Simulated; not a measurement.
# CH8Al2Ge: one molecule under many settings

Aim: run CH8Al2Ge under a spread of inputs, and see what each costs and gives.

Computed with an electronic-structure code, Gaussian basis. Level: the settings change from run to run.

### Step 1. The geometry

The geometry comes from an earlier relaxation with PBE0-D4 in a triple-zeta def2 set; it is a stationary point, not always the lowest conformer.

SMILES `[AlH2][CH]([AlH2])[GeH3]`, 12 atoms, charge 0, spin multiplicity 1.

Atoms are counted from 1 here; the program's logs count them from 0.

Bond lengths: Al1–C2 1.935 Å, Al1–H5 1.588 Å, Al1–H6 1.587 Å, C2–Al3 1.935 Å, C2–Ge4 1.965 Å, C2–H7 1.098 Å, Al3–H8 1.588 Å, Al3–H9 1.587 Å, Ge4–H10 1.544 Å, Ge4–H11 1.537 Å, Ge4–H12 1.544 Å. Angles: C2–Al1–H5 119.6°, C2–Al1–H6 119.7°, H5–Al1–H6 120.7°, Al1–C2–Al3 116.5°, Al1–C2–Ge4 108.7°, Al1–C2–H7 106.6°, Al3–C2–Ge4 108.7°, Al3–C2–H7 106.6°, Ge4–C2–H7 109.8°, C2–Al3–H8 119.6°, C2–Al3–H9 119.7°, H8–Al3–H9 120.7°, C2–Ge4–H10 111.1°, C2–Ge4–H11 109.6°, C2–Ge4–H12 111.1°, H10–Ge4–H11 108.7°, H10–Ge4–H12 107.5°, H11–Ge4–H12 108.7°.

### Step 2. wB97X/aug-cc-pVTZ

Set apart from the defaults: charge -1, multiplicity 2, restricted open-shell orbitals, atoms shaken by 0.15 Å.

Contents of in.yaml:

```yaml
crystal:
  periodic: [false, false, false]
  atoms:
    - {symbol: Al, position_ang: [-0.981929, 1.872802, -0.337689]}
    - {symbol: C, position_ang: [0.025038, 0.521623, 0.170117]}
    - {symbol: Al, position_ang: [-0.425737, -0.834445, 1.867144]}
    - {symbol: Ge, position_ang: [0.876435, -0.580620, -1.320523]}
    - {symbol: H, position_ang: [-2.100247, 0.708488, -1.043800]}
    - {symbol: H, position_ang: [-0.862541, 3.135242, 0.246990]}
    - {symbol: H, position_ang: [1.015375, 0.959445, 0.896405]}
    - {symbol: H, position_ang: [-1.209838, -2.204555, 1.092739]}
    - {symbol: H, position_ang: [0.374847, -0.584756, 3.092528]}
    - {symbol: H, position_ang: [1.452186, 0.600218, -2.258658]}
    - {symbol: H, position_ang: [-0.194243, -1.462895, -1.852744]}
    - {symbol: H, position_ang: [2.088343, -1.684776, -0.775872]}
basis:
  gaussian: {orbitals: aug-cc-pVTZ}
total_charge: -1
magnetization: {spin_polarized: false, initial_magnetization: 1}
hamiltonian: {xc: {name: wB97X}}
output: {forces: true}
```

Launch:

```
> dft run in.yaml --threads 4 --pin off --events-out ev --progress --plain --max-ram 10444MiB
```

The program printed, cut to the lines that bear on the results:

```text
Functional definition: wB97X
  name "wB97X"
  cite "Chai & Head-Gordon, J. Chem. Phys. 128, 084106 (2008) doi:10.1063/1.2834918"
  cite "Becke, J. Chem. Phys. 107, 8554 (1997) doi:10.1063/1.475007"
[...]
  # The coefficients of nought are those of the uniform gas.
[...]
      + exact_x_lr(omega)
[...]
      + integral(e_c_pw_opposite_spin*poly(b97_u_opposite, 1, cos1, cos2, cos3, cos4))
1885 factors; their error is unknown
753 factors; integrals over basis functions are off by at most 3.1e-5 eV
[...]
mean field -70878.69346730 eV, -2604.7439416191 hartree, gradient 4.5e-5 eV, S^2 0.750000; 6 other end points of the search recorded, 0 dependent functions left out
[...]
reference -70878.69343687 eV, -2604.7439405009 hartree; 37, 36 occupied and 352, 353 virtual orbitals, 1885 factors
Total energy: -70878.69343687 eV, -2604.7439405009 hartree
Atom 0 at    -0.981929     1.872802    -0.337689 Å, force    -3.087528    -3.535698    -1.666208 eV/Å
Atom 1 at     0.025038     0.521623     0.170117 Å, force     6.455698    -2.875068     3.515032 eV/Å
Atom 2 at    -0.425737    -0.834445     1.867144 Å, force    -2.397516     0.334835    -3.472519 eV/Å
Atom 3 at     0.876435    -0.580620    -1.320523 Å, force     1.125402     1.052418     2.548341 eV/Å
Atom 4 at    -2.100247     0.708488    -1.043800 Å, force    -0.018177     1.822416    -0.274638 eV/Å
Atom 5 at    -0.862541     3.135242     0.246990 Å, force    -0.093998     3.733572     0.997444 eV/Å
Atom 6 at     1.015375     0.959445     0.896405 Å, force    -2.235717    -1.038954    -2.165615 eV/Å
Atom 7 at    -1.209838    -2.204555     1.092739 Å, force     0.879656     0.729699     0.869746 eV/Å
Atom 8 at     0.374847    -0.584756     3.092528 Å, force     1.188790    -0.104684     1.300680 eV/Å
Atom 9 at     1.452186     0.600218    -2.258658 Å, force    -0.077770    -1.150786    -0.063679 eV/Å
Atom 10 at    -0.194243    -1.462895    -1.852744 Å, force    -0.513897    -0.427058    -0.835377 eV/Å
Atom 11 at     2.088343    -1.684776    -0.775872 Å, force    -1.224944     1.459308    -0.753207 eV/Å
Dipole moment:     1.012676     0.456444    -1.442300 e Å
```

It took 31 s on 4 threads of AMD EPYC 9R45, shared host; peak memory 3.2 GiB.

Largest force 7.893 eV/Å.

### Step 3. RPA/def2-SVP

Set apart from the defaults: charge +1, multiplicity 2, a point charge of 0.50 e beside it.

Contents of in.yaml:

```yaml
crystal:
  periodic: [false, false, false]
  atoms:
    - {symbol: Al, position_ang: [-1.088077, 1.600441, -0.213971]}
    - {symbol: C, position_ang: [0.276370, 0.349401, 0.348508]}
    - {symbol: Al, position_ang: [-0.233342, -0.927915, 1.709294]}
    - {symbol: Ge, position_ang: [0.917289, -0.633085, -1.228399]}
    - {symbol: H, position_ang: [-2.239580, 1.115706, -1.193419]}
    - {symbol: H, position_ang: [-1.047275, 3.098064, 0.310383]}
    - {symbol: H, position_ang: [1.094066, 0.947592, 0.771195]}
    - {symbol: H, position_ang: [-1.122256, -2.182099, 1.312956]}
    - {symbol: H, position_ang: [0.237512, -0.709911, 3.209392]}
    - {symbol: H, position_ang: [1.432450, 0.334160, -2.315628]}
    - {symbol: H, position_ang: [-0.230798, -1.468871, -1.815991]}
    - {symbol: H, position_ang: [2.080442, -1.578883, -0.860319]}
basis:
  gaussian: {orbitals: def2-SVP, point_charges: [{charge: 0.50, position_ang: [4.934, 0.697, -0.848]}]}
total_charge: 1
magnetization: {spin_polarized: true, initial_magnetization: 1}
hamiltonian: {xc: {name: HSE06}}
correlation: {method: rpa}
```

Same command.

The program printed, cut to the lines that bear on the results:

```text
Functional definition: HSE06
  name "HSE06"
  cite "Heyd, Scuseria & Ernzerhof, J. Chem. Phys. 118, 8207 (2003) doi:10.1063/1.1564060"
  cite "Krukau, Vydrov, Izmaylov & Scuseria, J. Chem. Phys. 125, 224106 (2006) doi:10.1063/1.2404663"
  cite "Heyd & Scuseria, J. Chem. Phys. 120, 7274 (2004) doi:10.1063/1.1668634"
  cite "Ernzerhof & Perdew, J. Chem. Phys. 109, 3313 (1998) doi:10.1063/1.476928"
  cite "Perdew, Burke & Ernzerhof, Phys. Rev. Lett. 77, 3865 (1996) doi:10.1103/PhysRevLett.77.3865"
  parent pbe
[...]
  # The whole range is PBE's own exchange, as in plane waves. The composition of these papers is wPBEh.
[...]
1189 factors; integrals over basis functions are off by at most 1.3e-3 eV
114 factors; integrals over basis functions are off by at most 4.8e-7 eV
[...]
mean field -70840.39458539 eV, -2603.3364836689 hartree, gradient 4.3e-6 eV, S^2 0.758594; 9 other end points of the search recorded, 0 dependent functions left out
20 core orbitals not correlated: weight in the atoms' cores, before any rotation towards them, 1.000 or more for the frozen orbitals, at most 0.000 for the correlated occupied ones
reference -70772.22462665 eV, -2600.8312838927 hartree; 16, 15 occupied and 86, 87 virtual orbitals, 1189 factors
Total energy: -70794.72077321 eV, -2601.6580020303 hartree
```

Run time: 9.5 s. Hardware: 4 threads of AMD EPYC 9R45, shared host; peak memory 0.73 GiB.

⟨S²⟩ 0.759.

### Step 4. PBEsol/def2-SVP

This run has atoms shaken by 0.15 Å.

Contents of in.yaml:

```yaml
crystal:
  periodic: [false, false, false]
  atoms:
    - {symbol: Al, position_ang: [-0.935662, 1.864958, -0.097540]}
    - {symbol: C, position_ang: [0.085226, 0.227311, 0.011352]}
    - {symbol: Al, position_ang: [-0.202627, -0.888071, 1.811289]}
    - {symbol: Ge, position_ang: [0.947034, -0.726266, -1.223883]}
    - {symbol: H, position_ang: [-2.368034, 1.221401, -1.198849]}
    - {symbol: H, position_ang: [-1.297110, 3.008026, 0.183848]}
    - {symbol: H, position_ang: [0.897414, 1.145053, 0.821972]}
    - {symbol: H, position_ang: [-1.017305, -2.519298, 1.102702]}
    - {symbol: H, position_ang: [0.129160, -0.507310, 3.127276]}
    - {symbol: H, position_ang: [1.253604, 0.418382, -2.380842]}
    - {symbol: H, position_ang: [-0.207218, -1.603091, -1.515968]}
    - {symbol: H, position_ang: [2.131371, -1.319668, -0.716263]}
basis:
  gaussian: {orbitals: def2-SVP}
hamiltonian: {xc: {name: PBEsol}}
output: {forces: true}
```

Launched as before.

The program printed, cut to the lines that bear on the results:

```text
Functional definition: PBEsol
  name "PBEsol"
  cite "Perdew et al., Phys. Rev. Lett. 100, 136406 (2008) doi:10.1103/PhysRevLett.100.136406"
  cite "Perdew, Burke & Ernzerhof, Phys. Rev. Lett. 77, 3865 (1996) doi:10.1103/PhysRevLett.77.3865"
  parent pbesol
[...]
1359 factors; their error is unknown
[...]
mean field -70769.79274549 eV, -2600.7419139085 hartree, gradient 6.0e-5 eV, S^2 0.000000; 0 other end points of the search recorded, 0 dependent functions left out
[...]
reference -70769.79279791 eV, -2600.7419158346 hartree; 36, 36 occupied and 86, 86 virtual orbitals, 1359 factors
Total energy: -70769.79279791 eV, -2600.7419158346 hartree
Atom 0 at    -0.935662     1.864958    -0.097540 Å, force    -0.118566   -11.059125    -4.712310 eV/Å
Atom 1 at     0.085226     0.227311     0.011352 Å, force     0.071106     4.529296     7.854132 eV/Å
Atom 2 at    -0.202627    -0.888071     1.811289 Å, force    -1.800006    -2.011557    -6.080348 eV/Å
Atom 3 at     0.947034    -0.726266    -1.223883 Å, force     0.121585     1.547706    -3.902819 eV/Å
Atom 4 at    -2.368034     1.221401    -1.198849 Å, force     1.242679     0.805439     0.822222 eV/Å
Atom 5 at    -1.297110     3.008026     0.183848 Å, force    -2.011886     9.463756     2.989661 eV/Å
Atom 6 at     0.897414     1.145053     0.821972 Å, force    -0.965339    -2.132590    -1.837444 eV/Å
Atom 7 at    -1.017305    -2.519298     1.102702 Å, force     1.014298     1.668624     1.114189 eV/Å
Atom 8 at     0.129160    -0.507310     3.127276 Å, force     0.765647     0.956210     3.287143 eV/Å
Atom 9 at     1.253604     0.418382    -2.380842 Å, force     0.004010    -1.278845     0.533833 eV/Å
Atom 10 at    -0.207218    -1.603091    -1.515968 Å, force    -0.641402    -1.139545    -0.774048 eV/Å
Atom 11 at     2.131371    -1.319668    -0.716263 Å, force     2.317873    -1.349370     0.705789 eV/Å
Dipole moment:     0.597940     0.171020     0.553454 e Å
```

It took 0.65 s on 4 threads of AMD EPYC 9R45, shared host.

Largest force 12.022 eV/Å, dipole 4.00 D.

### Step 5. B3LYP/aug-cc-pVDZ

Set apart from the defaults: D3(BJ) dispersion, the search for lower states set to light.

Contents of in.yaml:

```yaml
crystal:
  periodic: [false, false, false]
  atoms:
    - {symbol: Al, position_ang: [-1.088077, 1.600441, -0.213971]}
    - {symbol: C, position_ang: [0.276370, 0.349401, 0.348508]}
    - {symbol: Al, position_ang: [-0.233342, -0.927915, 1.709294]}
    - {symbol: Ge, position_ang: [0.917289, -0.633085, -1.228399]}
    - {symbol: H, position_ang: [-2.239580, 1.115706, -1.193419]}
    - {symbol: H, position_ang: [-1.047275, 3.098064, 0.310383]}
    - {symbol: H, position_ang: [1.094066, 0.947592, 0.771195]}
    - {symbol: H, position_ang: [-1.122256, -2.182099, 1.312956]}
    - {symbol: H, position_ang: [0.237512, -0.709911, 3.209392]}
    - {symbol: H, position_ang: [1.432450, 0.334160, -2.315628]}
    - {symbol: H, position_ang: [-0.230798, -1.468871, -1.815991]}
    - {symbol: H, position_ang: [2.080442, -1.578883, -0.860319]}
basis:
  gaussian: {orbitals: aug-cc-pVDZ}
hamiltonian: {xc: {name: B3LYP}, dispersion: d3bj}
scf: {lower_state_search: light}
output: {forces: true}
```

Launched as before.

The program printed, cut to the lines that bear on the results:

```text
Functional definition: B3LYP
  name "B3LYP"
  cite "Stephens, Devlin, Chabalowski & Frisch, J. Phys. Chem. 98, 11623 (1994) doi:10.1021/j100096a001"
  cite "Becke, Phys. Rev. A 38, 3098 (1988) doi:10.1103/PhysRevA.38.3098"
  cite "Lee, Yang & Parr, Phys. Rev. B 37, 785 (1988) doi:10.1103/PhysRevB.37.785"
  cite "Vosko, Wilk & Nusair, Can. J. Phys. 58, 1200 (1980) doi:10.1139/p80-159"
[...]
1861 factors; integrals over basis functions are off by at most 6.7e-4 eV
[...]
mean field -70880.38570294 eV, -2604.8061301320 hartree, gradient 7.4e-5 eV, S^2 0.000000; 0 other end points of the search recorded, 0 dependent functions left out
[...]
reference -70880.38613994 eV, -2604.8061461915 hartree; 36, 36 occupied and 149, 149 virtual orbitals, 1861 factors
Total energy: -70880.90624927 eV, -2604.8252598570 hartree
[...]
Atom 2 at    -0.233342    -0.927915     1.709294 Å, force    -0.090421    -0.203217     0.254957 eV/Å
Atom 3 at     0.917289    -0.633085    -1.228399 Å, force     0.119311    -0.129420    -0.223414 eV/Å
Atom 4 at    -2.239580     1.115706    -1.193419 Å, force    -0.014688    -0.004400    -0.013580 eV/Å
Atom 5 at    -1.047275     3.098064     0.310383 Å, force    -0.000903     0.022403     0.004037 eV/Å
Atom 6 at     1.094066     0.947592     0.771195 Å, force     0.183840     0.127627     0.086072 eV/Å
Atom 7 at    -1.122256    -2.182099     1.312956 Å, force    -0.010347    -0.017199    -0.003784 eV/Å
Atom 8 at     0.237512    -0.709911     3.209392 Å, force     0.006968    -0.000859     0.021719 eV/Å
Atom 9 at     1.432450     0.334160    -2.315628 Å, force     0.028931     0.046387    -0.062642 eV/Å
Atom 10 at    -0.230798    -1.468871    -1.815991 Å, force    -0.054909    -0.041182    -0.029633 eV/Å
Atom 11 at     2.080442    -1.578883    -0.860319 Å, force     0.062620    -0.053116     0.013137 eV/Å
Dipole moment:     0.134848     0.065613     0.026480 e Å
```

Run time: 3 s. Hardware: 4 threads of AMD EPYC 9R45, shared host; peak memory 0.67 GiB.

Largest force 0.338 eV/Å, dipole 0.73 D.

(Continued in part 2 of 2.)
